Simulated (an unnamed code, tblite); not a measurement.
# Mn(bpy)Br2 (C₁₀H₈Br₂MnN₂): spin-state energies by level

Is the sextet the ground state of Mn(bpy)Br2 (C₁₀H₈Br₂MnN₂)? Other spin states are computed and compared level by level.

Program: unnamed code, Gaussian basis. Level of theory: as each input shows. These are calculated values, not measurements.

Levels to be run: quartet, relaxed (GFN1-xTB, GFN2-xTB, PBE0-D4/def2-TZVP, PBE-D4/def2-TZVP, r2SCAN-D4/def2-TZVP, HF/def2-TZVP, BHLYP-D4/def2-TZVP, CAM-B3LYP-D4/def2-TZVP, PBE+5HF/def2-SVP, PBE+10HF/def2-SVP, PBE+15HF/def2-SVP, PBE+35HF/def2-SVP, PBE+50HF/def2-SVP, MP2/def2-TZVP, RPA/def2-TZVP); the sextet's energies come from earlier runs.

### 1 The structure

The geometry is that of the sextet, from an earlier relaxation (PBE-D4/def2-SVP).

23 atoms, charge 0, spin multiplicity 6.

Atoms are counted from 1 here; the program's logs count them from 0.

Bond lengths: Mn1–N2 2.166 Å, Mn1–N13 2.166 Å, Mn1–Br22 2.392 Å, Mn1–Br23 2.391 Å, N2–C3 1.347 Å, N2–C7 1.360 Å, C3–C4 1.398 Å, C3–H14 1.102 Å, C4–C5 1.405 Å, C4–H15 1.099 Å, C5–C6 1.398 Å, C5–H16 1.100 Å, C6–C7 1.408 Å, C6–H17 1.098 Å, C7–C8 1.480 Å, C8–C9 1.409 Å, C8–N13 1.360 Å, C9–C10 1.398 Å and more. Angles: N2–Mn1–N13 75.7°, N2–Mn1–Br22 98.0°, N2–Mn1–Br23 127.0°, N13–Mn1–Br22 126.9°, N13–Mn1–Br23 98.0°, Br22–Mn1–Br23 124.1°, Mn1–N2–C3 123.0°, Mn1–N2–C7 116.1°, C3–N2–C7 119.7°, N2–C3–C4 122.4°, N2–C3–H14 115.9°, C4–C3–H14 121.7°, C3–C4–C5 118.5°, C3–C4–H15 119.9°, C5–C4–H15 121.5°, C4–C5–C6 119.1°, C4–C5–H16 120.6°, C6–C5–H16 120.2° and more.

Formally the metal is d5. No spin-orbit coupling is included.

### 2 Relaxing the quartet

in.yaml

```yaml
crystal:
  periodic: [false, false, false]
  atoms:
    - {symbol: Mn, position_ang: [-2.062506, -0.003873, -1.456242]}
    - {symbol: N, position_ang: [-1.428908, -0.116753, 0.612442]}
    - {symbol: C, position_ang: [-2.290073, -0.064550, 1.646662]}
    - {symbol: C, position_ang: [-1.862753, 0.086397, 2.969250]}
    - {symbol: C, position_ang: [-0.486598, 0.218116, 3.219317]}
    - {symbol: C, position_ang: [0.406345, 0.193454, 2.143398]}
    - {symbol: C, position_ang: [-0.094734, 0.017980, 0.838792]}
    - {symbol: C, position_ang: [0.758787, -0.017551, -0.369770]}
    - {symbol: C, position_ang: [2.156385, -0.188735, -0.333712]}
    - {symbol: C, position_ang: [2.871655, -0.213207, -1.535110]}
    - {symbol: C, position_ang: [2.175208, -0.085635, -2.748524]}
    - {symbol: C, position_ang: [0.785358, 0.060747, -2.709042]}
    - {symbol: N, position_ang: [0.098676, 0.112864, -1.551590]}
    - {symbol: H, position_ang: [-3.359214, -0.128163, 1.387521]}
    - {symbol: H, position_ang: [-2.599439, 0.109547, 3.784607]}
    - {symbol: H, position_ang: [-0.114001, 0.355757, 4.245187]}
    - {symbol: H, position_ang: [1.483155, 0.330513, 2.311773]}
    - {symbol: H, position_ang: [2.675676, -0.322465, 0.624997]}
    - {symbol: H, position_ang: [3.963508, -0.347312, -1.526989]}
    - {symbol: H, position_ang: [2.697171, -0.108810, -3.715516]}
    - {symbol: H, position_ang: [0.183342, 0.121263, -3.630014]}
    - {symbol: Br, position_ang: [-3.592515, 1.821319, -1.237916]}
    - {symbol: Br, position_ang: [-2.364516, -1.830894, -2.969530]}
basis:
  gaussian: {orbitals: def2-SVP}
magnetization: {spin_polarized: true, initial_magnetization: 3}
hamiltonian: {xc: pbe, dispersion: d4}
scf: {lower_state_search: "off"}
output: {orbitals: {seedname: orbitals}}
relax: {f_tol: 0.03, max_steps: 70}
```

The run is started by

```bash
$ dft run in.yaml --threads 2 --pin off --events-out ev --progress --plain --max-ram 32768MiB --backend cuda --devices 0, --max-vram 18GiB
```

What it wrote:

```text
Functional definition: PBE
  name "PBE"
  cite "Perdew, Burke & Ernzerhof, Phys. Rev. Lett. 77, 3865 (1996) doi:10.1103/PhysRevLett.77.3865"
  parent pbe
  parameter kappa = 0.804
  parameter beta = 0.06672455060314922
  exchange = pbe_x(kappa = kappa, mu = beta*pi^2/3)
  correlation = pbe_c(beta = beta)
these checks for a lower state are left out or cut short: stability, starts, cluster_reference, orbital_swaps, neighbouring_geometries, increment
3505 factors; their error is unknown
mean field evaluation 1: about -184771.6761 eV, gradient 1.1e2 eV
mean field evaluation 2: about -184410.0170 eV, gradient 2.3e2 eV
mean field evaluation 4: about -184784.1678 eV, gradient 8.2e1 eV
mean field evaluation 8: about -184792.9447 eV, gradient 7.5e1 eV
mean field evaluation 16: about -184822.5855 eV, gradient 5.9e-1 eV
mean field -184822.52460341 eV, -6792.1025019687 hartree, gradient 2.7e-6 eV, S^2 4.647177; 0 other end points of the search recorded, 0 dependent functions left out
the calculation of the forces begins
reference -184822.52467252 eV, -6792.1025045084 hartree; 90, 87 occupied and 213, 216 virtual orbitals, 3505 factors
relax step   1: F+E_penalty+E_count = -184823.55077902 eV  Δ(F+E_penalty+E_count) = +0.000e0 eV  max|allowed force component| = 1.274e0 eV/Å  Δτ_max = 0.0000 Å  (103 SCF iters, accepted)
these checks for a lower state are left out or cut short: stability, starts, cluster_reference, orbital_swaps, neighbouring_geometries, increment
3505 factors; their error is unknown
mean field evaluation 32: about -184822.8499 eV, gradient 4.4e-1 eV
mean field -184822.85145194 eV, -6792.1145134305 hartree, gradient 1.7e-6 eV, S^2 4.484187; 0 other end points of the search recorded, 0 dependent functions left out
the calculation of the forces begins
reference -184822.85152092 eV, -6792.1145159655 hartree; 90, 87 occupied and 213, 216 virtual orbitals, 3505 factors
relax step   2: F+E_penalty+E_count = -184823.89108414 eV  Δ(F+E_penalty+E_count) = -3.403e-1 eV  max|allowed force component| = 1.144e0 eV/Å  Δτ_max = 0.1785 Å  (39 SCF iters, accepted)
these checks for a lower state are left out or cut short: stability, starts, cluster_reference, orbital_swaps, neighbouring_geometries, increment
3505 factors; their error is unknown
mean field -184822.99288066 eV, -6792.1197108400 hartree, gradient 2.2e-6 eV, S^2 4.262287; 0 other end points of the search recorded, 0 dependent functions left out
the calculation of the forces begins
reference -184822.99294861 eV, -6792.1197133374 hartree; 90, 87 occupied and 213, 216 virtual orbitals, 3505 factors
relax step   3: F+E_penalty+E_count = -184824.06005314 eV  Δ(F+E_penalty+E_count) = -1.690e-1 eV  max|allowed force component| = 1.468e0 eV/Å  Δτ_max = 0.1947 Å  (36 SCF iters, accepted)
these checks for a lower state are left out or cut short: stability, starts, cluster_reference, orbital_swaps, neighbouring_geometries, increment
3505 factors; their error is unknown
mean field -184823.15471323 eV, -6792.1256580772 hartree, gradient 1.7e-6 eV, S^2 4.266135; 0 other end points of the search recorded, 0 dependent functions left out
the calculation of the forces begins
reference -184823.15478130 eV, -6792.1256605789 hartree; 90, 87 occupied and 213, 216 virtual orbitals, 3505 factors
relax step   4: F+E_penalty+E_count = -184824.21554544 eV  Δ(F+E_penalty+E_count) = -1.555e-1 eV  max|allowed force component| = 2.180e-1 eV/Å  Δτ_max = 0.1952 Å  (33 SCF iters, accepted)
these checks for a lower state are left out or cut short: stability, starts, cluster_reference, orbital_swaps, neighbouring_geometries, increment
3505 factors; their error is unknown
mean field evaluation 64: about -184823.2036 eV, gradient 1.7e-6 eV
mean field -184823.20364173 eV, -6792.1274561668 hartree, gradient 1.7e-6 eV, S^2 4.232241; 0 other end points of the search recorded, 0 dependent functions left out
the calculation of the forces begins
reference -184823.20370953 eV, -6792.1274586583 hartree; 90, 87 occupied and 213, 216 virtual orbitals, 3505 factors
relax step   5: F+E_penalty+E_count = -184824.26271788 eV  Δ(F+E_penalty+E_count) = -4.717e-2 eV  max|allowed force component| = 1.390e-1 eV/Å  Δτ_max = 0.1955 Å  (34 SCF iters, accepted)
these checks for a lower state are left out or cut short: stability, starts, cluster_reference, orbital_swaps, neighbouring_geometries, increment
3505 factors; their error is unknown
mean field -184823.19491426 eV, -6792.1271354379 hartree, gradient 2.2e-6 eV, S^2 4.195942; 0 other end points of the search recorded, 0 dependent functions left out
the calculation of the forces begins
reference -184823.19498186 eV, -6792.1271379221 hartree; 90, 87 occupied and 213, 216 virtual orbitals, 3505 factors
relax step   6: F+E_penalty+E_count = -184824.25752030 eV  Δ(F+E_penalty+E_count) = +5.198e-3 eV  max|allowed force component| = 2.203e-1 eV/Å  Δτ_max = 0.1950 Å  (33 SCF iters, rejected (line search))
these checks for a lower state are left out or cut short: stability, starts, cluster_reference, orbital_swaps, neighbouring_geometries, increment
3505 factors; their error is unknown
mean field -184823.20901126 eV, -6792.1276534931 hartree, gradient 1.4e-6 eV, S^2 4.216700; 0 other end points of the search recorded, 0 dependent functions left out
the calculation of the forces begins
reference -184823.20907886 eV, -6792.1276559775 hartree; 90, 87 occupied and 213, 216 virtual orbitals, 3505 factors
relax step   7: F+E_penalty+E_count = -184824.26948599 eV  Δ(F+E_penalty+E_count) = -6.768e-3 eV  max|allowed force component| = 2.210e-1 eV/Å  Δτ_max = 0.0975 Å  (30 SCF iters, accepted)
these checks for a lower state are left out or cut short: stability, starts, cluster_reference, orbital_swaps, neighbouring_geometries, increment
3505 factors; their error is unknown
mean field -184823.22060818 eV, -6792.1280796722 hartree, gradient 2.9e-6 eV, S^2 4.209520; 0 other end points of the search recorded, 0 dependent functions left out
the calculation of the forces begins
reference -184823.22067577 eV, -6792.1280821562 hartree; 90, 87 occupied and 213, 216 virtual orbitals, 3505 factors
relax step   8: F+E_penalty+E_count = -184824.27931791 eV  Δ(F+E_penalty+E_count) = -9.832e-3 eV  max|allowed force component| = 5.012e-2 eV/Å  Δτ_max = 0.0832 Å  (29 SCF iters, accepted)
these checks for a lower state are left out or cut short: stability, starts, cluster_reference, orbital_swaps, neighbouring_geometries, increment
3505 factors; their error is unknown
mean field evaluation 96: about -184823.2208 eV, gradient 1.9e-6 eV
mean field -184823.22076128 eV, -6792.1280852986 hartree, gradient 2.0e-6 eV, S^2 4.208339; 0 other end points of the search recorded, 0 dependent functions left out
the calculation of the forces begins
reference -184823.22082885 eV, -6792.1280877817 hartree; 90, 87 occupied and 213, 216 virtual orbitals, 3505 factors
relax step   9: F+E_penalty+E_count = -184824.28062697 eV  Δ(F+E_penalty+E_count) = -1.309e-3 eV  max|allowed force component| = 6.161e-2 eV/Å  Δτ_max = 0.0187 Å  (27 SCF iters, accepted)
these checks for a lower state are left out or cut short: stability, starts, cluster_reference, orbital_swaps, neighbouring_geometries, increment
3505 factors; their error is unknown
mean field -184823.22134164 eV, -6792.1281066265 hartree, gradient 1.8e-6 eV, S^2 4.209221; 0 other end points of the search recorded, 0 dependent functions left out
the calculation of the forces begins
reference -184823.22140922 eV, -6792.1281091099 hartree; 90, 87 occupied and 213, 216 virtual orbitals, 3505 factors
relax step  10: F+E_penalty+E_count = -184824.28092879 eV  Δ(F+E_penalty+E_count) = -3.018e-4 eV  max|allowed force component| = 1.123e-2 eV/Å  Δτ_max = 0.0049 Å  (20 SCF iters, accepted)
Total energy: -184824.28099637 eV, -6792.1670482192 hartree
Atom 0 at    -1.898804    -0.003567    -1.340856 Å, force     0.009588     0.000049     0.006842 eV/Å
Atom 1 at    -1.391183     0.131396     0.573561 Å, force    -0.002110     0.000104     0.006331 eV/Å
Atom 2 at    -2.269895     0.195453     1.616486 Å, force     0.008036    -0.000109    -0.005283 eV/Å
Atom 3 at    -1.859772     0.183413     2.942124 Å, force    -0.000715    -0.000986    -0.003768 eV/Å
Atom 4 at    -0.477888     0.107658     3.240988 Å, force    -0.000771     0.001259     0.006123 eV/Å
Atom 5 at     0.427966     0.041766     2.187987 Å, force    -0.001413    -0.000562    -0.005618 eV/Å
Atom 6 at    -0.036416     0.046656     0.854854 Å, force    -0.001350    -0.000612    -0.011233 eV/Å
Atom 7 at     0.793542    -0.045194    -0.320223 Å, force    -0.011055     0.000601     0.002528 eV/Å
Atom 8 at     2.205198    -0.036743    -0.328583 Å, force    -0.005721     0.000534     0.000563 eV/Å
Atom 9 at     2.894666    -0.103107    -1.534384 Å, force     0.005518    -0.001220    -0.002780 eV/Å
Atom 10 at     2.150932    -0.182942    -2.736529 Å, force    -0.003693     0.001000     0.000574 eV/Å
Atom 11 at     0.764510    -0.198364    -2.679531 Å, force    -0.002600     0.000029     0.009330 eV/Å
Atom 12 at     0.075459    -0.133897    -1.502674 Å, force     0.005322    -0.000132    -0.004187 eV/Å
Atom 13 at    -3.329143     0.284954     1.333258 Å, force    -0.000839     0.000373     0.000693 eV/Å
Atom 14 at    -2.615574     0.242199     3.737510 Å, force    -0.002389    -0.000112     0.004582 eV/Å
Atom 15 at    -0.125971     0.098357     4.282527 Å, force     0.000226     0.000168     0.002372 eV/Å
Atom 16 at     1.507041    -0.027031     2.382113 Å, force     0.004234     0.000582    -0.000166 eV/Å
Atom 17 at     2.748943     0.035179     0.623252 Å, force     0.001253    -0.000594     0.004035 eV/Å
Atom 18 at     3.993898    -0.091061    -1.551189 Å, force     0.002246    -0.000160    -0.000579 eV/Å
Atom 19 at     2.647800    -0.242264    -3.714759 Å, force     0.003521     0.000103    -0.003789 eV/Å
Atom 20 at     0.143469    -0.291071    -3.582830 Å, force     0.000374    -0.000385    -0.001069 eV/Å
Atom 21 at    -3.982164     1.064995    -1.100320 Å, force    -0.006206     0.002805     0.000343 eV/Å
Atom 22 at    -2.366606    -1.076778    -3.382790 Å, force    -0.001458    -0.002737    -0.005842 eV/Å
Dipole moment:     1.315798     0.002438     0.929149 e Å
Checks for a lower state left out: stability, starts, cluster_reference, orbital_swaps, neighbouring_geometries, increment
```

Run time: 39 s. Hardware: 1 × H100 (card shared with other runs) with 2 threads of AMD EPYC 7R13, shared host.

Relaxation path: (the energy doesn't fall at every step)

| step | energy from step 1 (eV) | largest force component (eV/Å) |
| --- | --- | --- |
| 1 | 0.0000 | 1.2739 |
| 2 | -0.3403 | 1.1442 |
| 3 | -0.5093 | 1.4682 |
| 4 | -0.6648 | 0.2180 |
| 5 | -0.7119 | 0.1390 |
| 6 | -0.7067 | 0.2203 |
| 7 | -0.7187 | 0.2210 |
| 8 | -0.7285 | 0.0501 |
| 9 | -0.7298 | 0.0616 |
| 10 | -0.7301 | 0.0112 |

Close pairs (by a distance rule), those that changed most:

| bond | before (Å) | after (Å) | change (Å) |
| --- | --- | --- | --- |
| Mn1–N2 | 2.166 | 1.985 | -0.181 |
| Mn1–N13 | 2.166 | 1.985 | -0.181 |
| C7–C8 | 1.480 | 1.442 | -0.038 |
| Mn1–Br22 | 2.392 | 2.354 | -0.038 |
| Mn1–Br23 | 2.391 | 2.354 | -0.038 |
| N2–C7 | 1.360 | 1.386 | +0.026 |
| C8–N13 | 1.360 | 1.386 | +0.026 |
| C12–N13 | 1.347 | 1.365 | +0.018 |

### 3 Quartet, first pass, PBE0-D4/def2-SVP

start.molden holds the orbitals of an earlier run on this state, given as this run's starting guess.

in.yaml

```yaml
crystal:
  periodic: [false, false, false]
  atoms:
    - {symbol: Mn, position_ang: [-1.898804, -0.003567, -1.340856]}
    - {symbol: N, position_ang: [-1.391183, 0.131396, 0.573561]}
    - {symbol: C, position_ang: [-2.269895, 0.195453, 1.616486]}
    - {symbol: C, position_ang: [-1.859772, 0.183413, 2.942124]}
    - {symbol: C, position_ang: [-0.477888, 0.107658, 3.240988]}
    - {symbol: C, position_ang: [0.427966, 0.041766, 2.187987]}
    - {symbol: C, position_ang: [-0.036416, 0.046656, 0.854854]}
    - {symbol: C, position_ang: [0.793542, -0.045194, -0.320223]}
    - {symbol: C, position_ang: [2.205198, -0.036743, -0.328583]}
    - {symbol: C, position_ang: [2.894666, -0.103107, -1.534384]}
    - {symbol: C, position_ang: [2.150932, -0.182942, -2.736529]}
    - {symbol: C, position_ang: [0.764510, -0.198364, -2.679531]}
    - {symbol: N, position_ang: [0.075459, -0.133897, -1.502674]}
    - {symbol: H, position_ang: [-3.329143, 0.284954, 1.333258]}
    - {symbol: H, position_ang: [-2.615574, 0.242199, 3.737510]}
    - {symbol: H, position_ang: [-0.125971, 0.098357, 4.282527]}
    - {symbol: H, position_ang: [1.507041, -0.027031, 2.382113]}
    - {symbol: H, position_ang: [2.748943, 0.035179, 0.623252]}
    - {symbol: H, position_ang: [3.993898, -0.091061, -1.551189]}
    - {symbol: H, position_ang: [2.647800, -0.242264, -3.714759]}
    - {symbol: H, position_ang: [0.143469, -0.291071, -3.582830]}
    - {symbol: Br, position_ang: [-3.982164, 1.064995, -1.100320]}
    - {symbol: Br, position_ang: [-2.366606, -1.076778, -3.382790]}
basis:
  gaussian: {orbitals: def2-SVP, initial_orbitals: start.molden}
magnetization: {spin_polarized: true, initial_magnetization: 3}
hamiltonian: {xc: pbe0, dispersion: d4}
output: {orbitals: {seedname: orbitals}}
```

Same command.

What it wrote (excerpt; [...] marks lines left out):

```text
Functional definition: PBE0
  name "PBE0"
  cite "Adamo & Barone, J. Chem. Phys. 110, 6158 (1999) doi:10.1063/1.478522"
  cite "Perdew, Burke & Ernzerhof, Phys. Rev. Lett. 77, 3865 (1996) doi:10.1103/PhysRevLett.77.3865"
  parent pbe
[...]
3121 factors; integrals over basis functions are off by at most 1.6e-3 eV
[...]
mean field -184828.95348839 eV, -6792.3387591340 hartree, gradient 2.2e-5 eV, S^2 4.504912; 5 other end points of the search recorded, 0 dependent functions left out
reference -184828.95354076 eV, -6792.3387610584 hartree; 90, 87 occupied and 213, 216 virtual orbitals, 3121 factors
Total energy: -184829.87226521 eV, -6792.3725235595 hartree
```

Wall time 13 s (1 × H100 (card shared with other runs) with 2 threads of AMD EPYC 7R13, shared host).

Report: HOMO -4.63 eV, LUMO -3.21 eV (over both spins); ⟨S²⟩ 4.505 (pure: 3.75). Doubts: spin contamination.

### 4 Quartet, GFN1-xTB

Tight binding, by tblite at 300 K electronic temperature and without a spin-polarisation term:

```python
tblite.interface.Calculator('GFN1-xTB', numbers, positions, charge=0, uhf=3).singlepoint()
```

Energy -1141.4832 eV.

### 5 Quartet, GFN2-xTB

Tight binding, by tblite at 300 K electronic temperature and without a spin-polarisation term:

```python
tblite.interface.Calculator('GFN2-xTB', numbers, positions, charge=0, uhf=3).singlepoint()
```

Energy -1154.5701 eV.

### 6 Quartet, PBE0-D4/def2-TZVP

in.yaml: that of step 3 with these lines changed.

```diff
@@ -27,5 +27,6 @@
 basis:
-  gaussian: {orbitals: def2-SVP, initial_orbitals: start.molden}
+  gaussian: {orbitals: def2-TZVP, fitting: {mean_field: def2-universal-jkfit}, initial_orbitals: start.molden}
 magnetization: {spin_polarized: true, initial_magnetization: 3}
 hamiltonian: {xc: pbe0, dispersion: d4}
+scf: {omitted_lower_state_checks: [starts]}
 output: {orbitals: {seedname: orbitals}}
```

The command is unchanged.

What it wrote (excerpt; [...] marks lines left out):

```text
Functional definition: PBE0
  name "PBE0"
  cite "Adamo & Barone, J. Chem. Phys. 110, 6158 (1999) doi:10.1063/1.478522"
  cite "Perdew, Burke & Ernzerhof, Phys. Rev. Lett. 77, 3865 (1996) doi:10.1103/PhysRevLett.77.3865"
  parent pbe
[...]
1844 factors; integrals over basis functions are off by at most 3.9e-1 eV
[...]
mean field -184864.20413502 eV, -6793.6341965039 hartree, gradient 2.9e-5 eV, S^2 4.480680; 0 other end points of the search recorded, 0 dependent functions left out
reference -184864.20418036 eV, -6793.6341981703 hartree; 90, 87 occupied and 471, 474 virtual orbitals, 1844 factors
Total energy: -184865.12290482 eV, -6793.6679606713 hartree
Checks for a lower state left out: starts
```

Wall time 9 s (1 × H100 (card shared with other runs) with 2 threads of AMD EPYC 7R13, shared host); peak host memory 1.1 GiB.

Report: HOMO -4.71 eV, LUMO -3.18 eV (over both spins); ⟨S²⟩ 4.481 (pure: 3.75). Doubts: spin contamination.

### 7 Quartet, PBE-D4/def2-TZVP

in.yaml: that of step 6 with these lines changed.

```diff
@@ -29,3 +29,3 @@
 magnetization: {spin_polarized: true, initial_magnetization: 3}
-hamiltonian: {xc: pbe0, dispersion: d4}
+hamiltonian: {xc: pbe, dispersion: d4}
 scf: {omitted_lower_state_checks: [starts]}
```

The command is unchanged.

What it wrote:

```text
Functional definition: PBE
  name "PBE"
  cite "Perdew, Burke & Ernzerhof, Phys. Rev. Lett. 77, 3865 (1996) doi:10.1103/PhysRevLett.77.3865"
  parent pbe
  parameter kappa = 0.804
  parameter beta = 0.06672455060314922
  exchange = pbe_x(kappa = kappa, mu = beta*pi^2/3)
  correlation = pbe_c(beta = beta)
these checks for a lower state are left out or cut short: starts
1844 factors; integrals over basis functions are off by at most 3.9e-1 eV
mean field evaluation 1: about -184858.1855 eV, gradient 1.4e1 eV
mean field evaluation 2: about -184858.6943 eV, gradient 8.2e-1 eV
mean field evaluation 4: about -184858.7212 eV, gradient 2.1e-1 eV
mean field evaluation 8: about -184858.7219 eV, gradient 1.4e-5 eV
mean field -184858.72186211 eV, -6793.4327266905 hartree, gradient 1.4e-5 eV, S^2 4.168147; 0 other end points of the search recorded, 0 dependent functions left out
reference -184858.72192366 eV, -6793.4327289525 hartree; 90, 87 occupied and 471, 474 virtual orbitals, 1844 factors
Total energy: -184859.78151079 eV, -6793.4716680610 hartree
Checks for a lower state left out: starts
```

It took 14 s on 1 × H100 (card shared with other runs) with 2 threads of AMD EPYC 7R13, shared host; peak host memory 1.1 GiB.

HOMO -4.15 eV, LUMO -3.60 eV (over both spins); ⟨S²⟩ 4.168 (pure: 3.75). Doubts: spin contamination.

### 8 Quartet, r2SCAN-D4/def2-TZVP

in.yaml: that of step 7 with these lines changed.

```diff
@@ -29,3 +29,3 @@
 magnetization: {spin_polarized: true, initial_magnetization: 3}
-hamiltonian: {xc: pbe, dispersion: d4}
+hamiltonian: {xc: r2scan, dispersion: d4}
 scf: {omitted_lower_state_checks: [starts]}
```

The command is unchanged.

What it wrote (excerpt; [...] marks lines left out):

```text
Functional definition: r2SCAN
  name "r2SCAN"
  cite "Furness, Kaplan, Ning, Perdew & Sun, J. Phys. Chem. Lett. 11, 8208 (2020) doi:10.1021/acs.jpclett.0c02405"
  cite "Furness, Kaplan, Ning, Perdew & Sun, J. Phys. Chem. Lett. 11, 9248 (2020) doi:10.1021/acs.jpclett.0c03077"
  parent r2scan
[...]
1844 factors; integrals over basis functions are off by at most 3.9e-1 eV
[...]
mean field -184894.06848193 eV, -6794.7316910100 hartree, gradient 2.4e-5 eV, S^2 4.350734; 0 other end points of the search recorded, 0 dependent functions left out
reference -184894.06850258 eV, -6794.7316917689 hartree; 90, 87 occupied and 471, 474 virtual orbitals, 1844 factors
Total energy: -184894.36194789 eV, -6794.7424756853 hartree
Checks for a lower state left out: starts
```

Wall time 15 s (1 × H100 (card shared with other runs) with 2 threads of AMD EPYC 7R13, shared host); peak host memory 1.2 GiB.

From the report: HOMO -4.17 eV, LUMO -3.86 eV (over both spins); ⟨S²⟩ 4.351 (pure: 3.75). Doubts: spin contamination.

(Continued in part 2 of 2.)
